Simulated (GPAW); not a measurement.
# HfB (Fm-3m) in GPAW: equation of state

How stiff is HfB in PBE, and what volume does it want? The cell is scaled to several volumes.

Program: GPAW 26.7.0. These are calculated values, not measurements. Logs are shortened: lines on timing, memory, paths and dates and some standing lists are left out, and cuts for length are marked. The log counts tension as positive stress, the text compression.

## 1. The crystal as given

It takes space group Fm-3m (No. 225, cubic). The conventional cell has a = 4.620 Å, b = 4.620 Å, c = 4.620 Å, α = 90.00°, β = 90.00°, γ = 90.00°. Around Hf (site symmetry m-3m) lie 6 B at 2.31 Å. B (site symmetry m-3m) is surrounded by 6 Hf at 2.31 Å.

## 2. Equation of state, PBE

The input, run.py:

```python
from ase.eos import EquationOfState
from ase.io import Trajectory, read
from ase.units import GPa
from gpaw import GPAW, PW

atoms = read('HfB.xyz')

traj = Trajectory('eos.traj', 'w')
volumes, energies = [], []
for x in [0.94, 0.96, 0.98, 1.0, 1.02, 1.04, 1.06]:
    a = atoms.copy()
    a.set_cell(atoms.cell * x**(1 / 3), scale_atoms=True)
    calc = GPAW(mode=PW(800),
                xc='PBE',
                kpts={'size': (10, 10, 10), 'gamma': True},
                occupations={'name': 'fermi-dirac', 'width': 0.05},
                nbands=17,
                convergence={'density': 1e-05, 'energy': 1e-05},
                maxiter=150,
                txt=f'eos-{x:.2f}.txt')
    a.calc = calc
    energies.append(a.get_potential_energy(force_consistent=True))
    volumes.append(a.get_volume())
    p = -a.get_stress()[:3].mean() / GPa
    calc.write(f'eos-{x:.2f}.gpw')
    traj.write(a)
    print(f'{x:.2f} {volumes[-1]:10.4f} A^3 {energies[-1]:14.6f} eV {p:9.3f} GPa', flush=True)

v0, e0, B = EquationOfState(volumes, energies, eos='birchmurnaghan').fit()
print(f'V0 = {v0:.4f} A^3, E0 = {e0:.6f} eV, B0 = {B / GPa:.2f} GPa')
```

The input, HfB.xyz:

```xyz
2
Lattice="0.0000000000 2.3100000000 2.3100000000 2.3100000000 0.0000000000 2.3100000000 2.3100000000 2.3100000000 0.0000000000" Properties=species:S:1:pos:R:3 pbc="T T T"
Hf     2.3100000000      2.3100000000      2.3100000000
B      0.0000000000      0.0000000000      0.0000000000
```

Potentials or basis: GPAW PAW data sets (gpaw-data 1.2.1), pw.

The run is started by

```bash
OMP_NUM_THREADS=1 python run.py
```

Log:

```text
__  _  _
 | _ |_)|_||  |
 |__||  | ||/\| - 26.7.0

Input parameters:
  mode=PW(ecut=800.0),
  convergence={'density': 1e-05, 'energy': 1e-05},
  kpts=MonkhorstPack(size=(10, 10, 10), gamma=True),
  maxiter=150,
  nbands=17,
  occupations=Occupations(name='fermi-dirac', width=0.05),
  xc=XC(name='PBE')

Diagonalizing LCAO Hamiltonian
Converting LCAO to pw mode

              Hf

       B

Atoms  # Å, Bohr magnetons
|   | symbol |        x |        y |        z |    initial magnetic moments |
|---|--------|----------|----------|----------|-----------------------------|
| 0 |     Hf | 2.262844 | 2.262844 | 2.262844 | ( 0.0000,  0.0000,  0.0000) |
| 1 |      B | 0.000000 | 0.000000 | 0.000000 | ( 0.0000,  0.0000,  0.0000) |

Unit cell  # Å
| periodic |        x |        y |        z |  lengths |    angles |
|----------|----------|----------|----------|----------|-----------|
|      yes | 0.000000 | 2.262844 | 2.262844 | 3.200145 | 60.000000 |
|      yes | 2.262844 | 0.000000 | 2.262844 | 3.200145 | 60.000000 |
|      yes | 2.262844 | 2.262844 | 0.000000 | 3.200145 | 60.000000 |

Number of symmetries: 48
Symmetry operations  # r_c * U_cc + t_c -> r_c
|    | kind |            matrix            |
|----|------|------------------------------|
|  0 |  σ   |  1, 0, 0,  1, 0,-1,  1,-1, 0 |
|  1 |  C2  |  1, 0, 0,  1,-1, 0,  1, 0,-1 |
|  2 |  E   |  1, 0, 0,  0, 1, 0,  0, 0, 1 |
|  3 |  σ   |  1, 0, 0,  0, 0, 1,  0, 1, 0 |
|  4 |  C4  |  1, 0,-1,  1, 0, 0,  1,-1, 0 |
|  5 |  S6  |  1, 0,-1,  1,-1, 0,  1, 0, 0 |
|  6 |  σ   |  1, 0,-1,  0, 1,-1,  0, 0,-1 |
|  7 |  C3  |  1, 0,-1,  0, 0,-1,  0, 1,-1 |
|  8 |  S6  |  1,-1, 0,  1, 0, 0,  1, 0,-1 |
|  9 |  C4  |  1,-1, 0,  1, 0,-1,  1, 0, 0 |
| 10 |  C3  |  1,-1, 0,  0,-1, 1,  0,-1, 0 |
| 11 |  σ   |  1,-1, 0,  0,-1, 0,  0,-1, 1 |
| 12 |  σ   |  0, 1, 0,  1, 0, 0,  0, 0, 1 |
| 13 |  C4  |  0, 1, 0,  0, 1,-1, -1, 1, 0 |
| 14 |  C3  |  0, 1, 0,  0, 0, 1,  1, 0, 0 |
| 15 |  S6  |  0, 1, 0, -1, 1, 0,  0, 1,-1 |
| 16 |  C2  |  0, 1,-1,  1, 0,-1,  0, 0,-1 |
| 17 |  σ   |  0, 1,-1,  0, 1, 0, -1, 1, 0 |
| 18 |  S4  |  0, 1,-1,  0, 0,-1,  1, 0,-1 |
| 19 |  C4  |  0, 1,-1, -1, 1, 0,  0, 1, 0 |
| 20 |  C3  |  0, 0, 1,  1, 0, 0,  0, 1, 0 |
| 21 |  σ   |  0, 0, 1,  0, 1, 0,  1, 0, 0 |
| 22 |  S6  |  0, 0, 1,  0,-1, 1, -1, 0, 1 |
| 23 |  C4  |  0, 0, 1, -1, 0, 1,  0,-1, 1 |
| 24 |  S4  |  0, 0,-1,  1, 0,-1,  0, 1,-1 |
| 25 |  C3  |  0, 0,-1,  0, 1,-1,  1, 0,-1 |
| 26 |  C2  |  0, 0,-1,  0,-1, 0, -1, 0, 0 |
| 27 |  S6  |  0, 0,-1, -1, 0, 0,  0,-1, 0 |
| 28 |  S4  |  0,-1, 1,  1,-1, 0,  0,-1, 0 |
| 29 |  C4  |  0,-1, 1,  0, 0, 1, -1, 0, 1 |
| 30 |  C2  |  0,-1, 1,  0,-1, 0,  1,-1, 0 |
| 31 |  σ   |  0,-1, 1, -1, 0, 1,  0, 0, 1 |
| 32 |  C3  |  0,-1, 0,  1,-1, 0,  0,-1, 1 |
| 33 |  S6  |  0,-1, 0,  0, 0,-1, -1, 0, 0 |
| 34 |  S4  |  0,-1, 0,  0,-1, 1,  1,-1, 0 |
| 35 |  C2  |  0,-1, 0, -1, 0, 0,  0, 0,-1 |
| 36 |  C2  | -1, 1, 0,  0, 1, 0,  0, 1,-1 |
| 37 |  S6  | -1, 1, 0,  0, 1,-1,  0, 1, 0 |
| 38 |  S4  | -1, 1, 0, -1, 0, 1, -1, 0, 0 |
| 39 |  C3  | -1, 1, 0, -1, 0, 0, -1, 0, 1 |
| 40 |  S6  | -1, 0, 1,  0, 0, 1,  0,-1, 1 |
| 41 |  C2  | -1, 0, 1,  0,-1, 1,  0, 0, 1 |
| 42 |  C3  | -1, 0, 1, -1, 1, 0, -1, 0, 0 |
| 43 |  S4  | -1, 0, 1, -1, 0, 0, -1, 1, 0 |
| 44 |  C2  | -1, 0, 0,  0, 0,-1,  0,-1, 0 |
| 45 |  i   | -1, 0, 0,  0,-1, 0,  0, 0,-1 |
| 46 |  σ   | -1, 0, 0, -1, 1, 0, -1, 0, 1 |
| 47 |  C2  | -1, 0, 0, -1, 0, 1, -1, 1, 0 |

BZ-sampling:
  Number of BZ points: 1000
  Number of IBZ points: 47

  Monkhorst-Pack size: [10, 10, 10]
  Monkhorst-Pack shift: [0.05, 0.05, 0.05]

K-points  # in reciprocal-cell coordinates
|     |                                coordinates |     weight |
|-----|--------------------------------------------|------------|
|   0 | (  0.00000000,   0.00000000,   0.00000000) | 0.00100000 |
|   1 | (  0.10000000,   0.10000000,   0.00000000) | 0.00600000 |
|   2 | (  0.10000000,   0.10000000,   0.10000000) | 0.00800000 |
|   3 | (  0.20000000,   0.10000000,   0.10000000) | 0.01200000 |
|   4 | (  0.20000000,   0.20000000,   0.00000000) | 0.00600000 |
|   5 | (  0.20000000,   0.20000000,   0.10000000) | 0.02400000 |
|   6 | (  0.20000000,   0.20000000,   0.20000000) | 0.00800000 |
|   7 | (  0.30000000,   0.20000000,   0.10000000) | 0.02400000 |
|   8 | (  0.30000000,   0.20000000,   0.20000000) | 0.02400000 |
|   9 | (  0.30000000,   0.30000000,   0.00000000) | 0.00600000 |
| ... |                                            |            |
|  46 | (  0.50000000,   0.50000000,   0.50000000) | 0.00400000 |

Plane wave coefficients: 1243
Cutoff: 800.0 eV

Spin-components: 1 (collinear spins)
Bands:           17
Projectors:      11
Spin-degeneracy: 2
Datatype:        complex128

Density:
  Valence electrons: 15.0
  Components: 1
  Grid points: [21 21 21]
  Charge: 0.0  # |e|

Potential:
  Grid points: [21 21 21]

species:
  Hf:
    name:    Hafnium
    Z:       72.0
    valence: 12
    core:    60
    charge:  0.0  # [|e|]
    compensation charges:
      type: gauss
      rc: 0.41  # [Å]
      lmax: 2
    cutoffs:
      filter: 2.36  # [Å]
      core: 4.02  # [Å]
    projectors
    | kind |    occ | energy [eV] | rcut [Å] |
    |------|--------|-------------|----------|
    |   5s |  2.000 |     -66.831 |    1.397 |
    |   6s |  2.000 |      -5.097 |    1.397 |
    |   5p |  6.000 |     -35.599 |    1.307 |
    |   6p |  0.000 |      -1.401 |    1.307 |
    |   5d |  2.000 |      -2.699 |    1.334 |
    |    d |        |      24.513 |    1.334 |

    Using partial waves for Hf as LCAO basis

  B:
    name:    Boron
    Z:       5.0
    valence: 3
    core:    2
    charge:  0.0  # [|e|]
    compensation charges:
      type: gauss
      rc: 0.20  # [Å]
      lmax: 2
    cutoffs:
      filter: 1.14  # [Å]
      core: 1.38  # [Å]
    projectors
    | kind |    occ | energy [eV] | rcut [Å] |
    |------|--------|-------------|----------|
    |   2s |  2.000 |      -9.443 |    0.635 |
    |   2p |  1.000 |      -3.606 |    0.635 |
    |    s |        |      17.768 |    0.635 |
    |    p |        |      23.605 |    0.635 |
    |    d |        |       0.000 |    0.635 |

    Using partial waves for B as LCAO basis

Reference energy: -410555.604843  # eV

eigensolver:
  PPCG
  Converge bands: occupied
  niter=2

density mixing:
  MSR1-Mixer
  Pratt-step length: 0.05
  Maximum mixing coefficient: 0.75
  Old densities: 10
  SVD Regularization: 0.005
  Good broyden scale: 1.0
  Trust region scale: 1.0
  Backstep threshold: 4.0
  History deletion threshold: 6.0
  Fourier metric: weight=20.0, sigma=0.015

occupation numbers:
  Fermi-Dirac:
    width: 0.0500  # eV

poisson solver:
  ecut: 6400.0  # eV

xc functional:
[... 9 lines left out ...]
|iter     | |      energy | eigst |  dens |
|---------|-|-------------|-------|-------|
|iter:   1| |  -15.144997 | -0.27 |       |
|iter:   2| |  -14.941546 | -2.61 | -0.98 |
|iter:   3| |  -14.285372 | -1.55 | -1.03 |
|iter:   4| |  -14.302750 | -3.51 | -1.87 |
|iter:   5| |  -14.309518 | -3.87 | -2.15 |
|iter:   6| |  -14.309516 | -6.64 | -3.53 |
|iter:   7| |  -14.309516c| -7.66c| -4.03 |
|iter:   8| |  -14.309516c| -7.57c| -4.75 |
|iter:   9| |  -14.309516c| -8.50c| -5.80c|

Converged in 9 steps
Energy contributions relative to reference atoms: (reference = -410555.604843)

Energy contributions:
  Kinetic:          48.598392
  Coulomb:         -41.992005
  Zero:             -0.468447
  External:          0.000000
  Xc:              -20.443305
  Entropy:          -0.008300
  Spinorbit:         0.000000
  ----------------------------
  Free energy:     -14.313666
  Extrapolated:    -14.309516

dipole moment: (-6.963308, -6.963308, -6.963308)  # |e|*Ang

Fermi level: 11.160
Eigenvalues  # (at kpt = [0.000, 0.000, 0.000])
| band index |      eig [eV] | occ [0-2] |
|------------|---------------|-----------|
|          0 |       -48.125 |     2.000 |
|          1 |       -16.843 |     2.000 |
|          2 |       -16.843 |     2.000 |
|          3 |       -16.843 |     2.000 |
|          4 |         1.440 |     2.000 |
|          5 |        13.420 |     0.000 |
|          6 |        13.420 |     0.000 |
|          7 |        13.420 |     0.000 |
|          8 |        15.351 |     0.000 |
|          9 |        15.351 |     0.000 |
|         10 |        15.351 |     0.000 |
|         11 |        15.643 |     0.000 |
|         12 |        15.643 |     0.000 |
|        ... |               |           |
|         16 |        38.025 |     0.000 |

No gap
No difference between direct/indirect transitions

Stress tensor  # eV/Ang^3
|         x |         y |         z |
|-----------|-----------|-----------|
| -0.322013 |  0.000000 |  0.000000 |
|  0.000000 | -0.322013 | -0.000000 |
|  0.000000 | -0.000000 | -0.322013 |

# Writing to eos-0.94.gpw (mode='')
```

stdout:

```text
0.94    23.1736 A^3     -14.313666 eV    51.592 GPa
0.96    23.6667 A^3     -14.461730 eV    44.416 GPa
0.98    24.1597 A^3     -14.588643 eV    37.862 GPa
1.00    24.6528 A^3     -14.696277 eV    31.871 GPa
1.02    25.1458 A^3     -14.786226 eV    26.390 GPa
1.04    25.6389 A^3     -14.860025 eV    21.372 GPa
1.06    26.1319 A^3     -14.919027 eV    16.775 GPa
<dir> UserWarning: The minimum volume of your fit is not in your volumes.  You may not have a minimum in your dataset!
  warnings.warn(
V0 = 28.4273 A^3, E0 = -15.032095 eV, B0 = 170.58 GPa
```

Run time: 2.1 min. Hardware: 1 thread of Arm Neoverse V2, shared host; peak memory 0.26 GiB.

What came out:

* Equilibrium volume: 14.21 Å³/atom (rough: see the caveat)
* Bulk modulus: 171 GPa (rough)

Energy against volume, from the lowest point:
| volume (Å³/atom) | energy (meV/atom) |
| --- | --- |
| 11.587 | 302.68 |
| 11.833 | 228.65 |
| 12.080 | 165.19 |
| 12.326 | 111.37 |
| 12.573 | 66.40 |
| 12.819 | 29.50 |
| 13.066 | 0.00 |

Caveat: the minimum lies near or beyond the end of the volumes run.
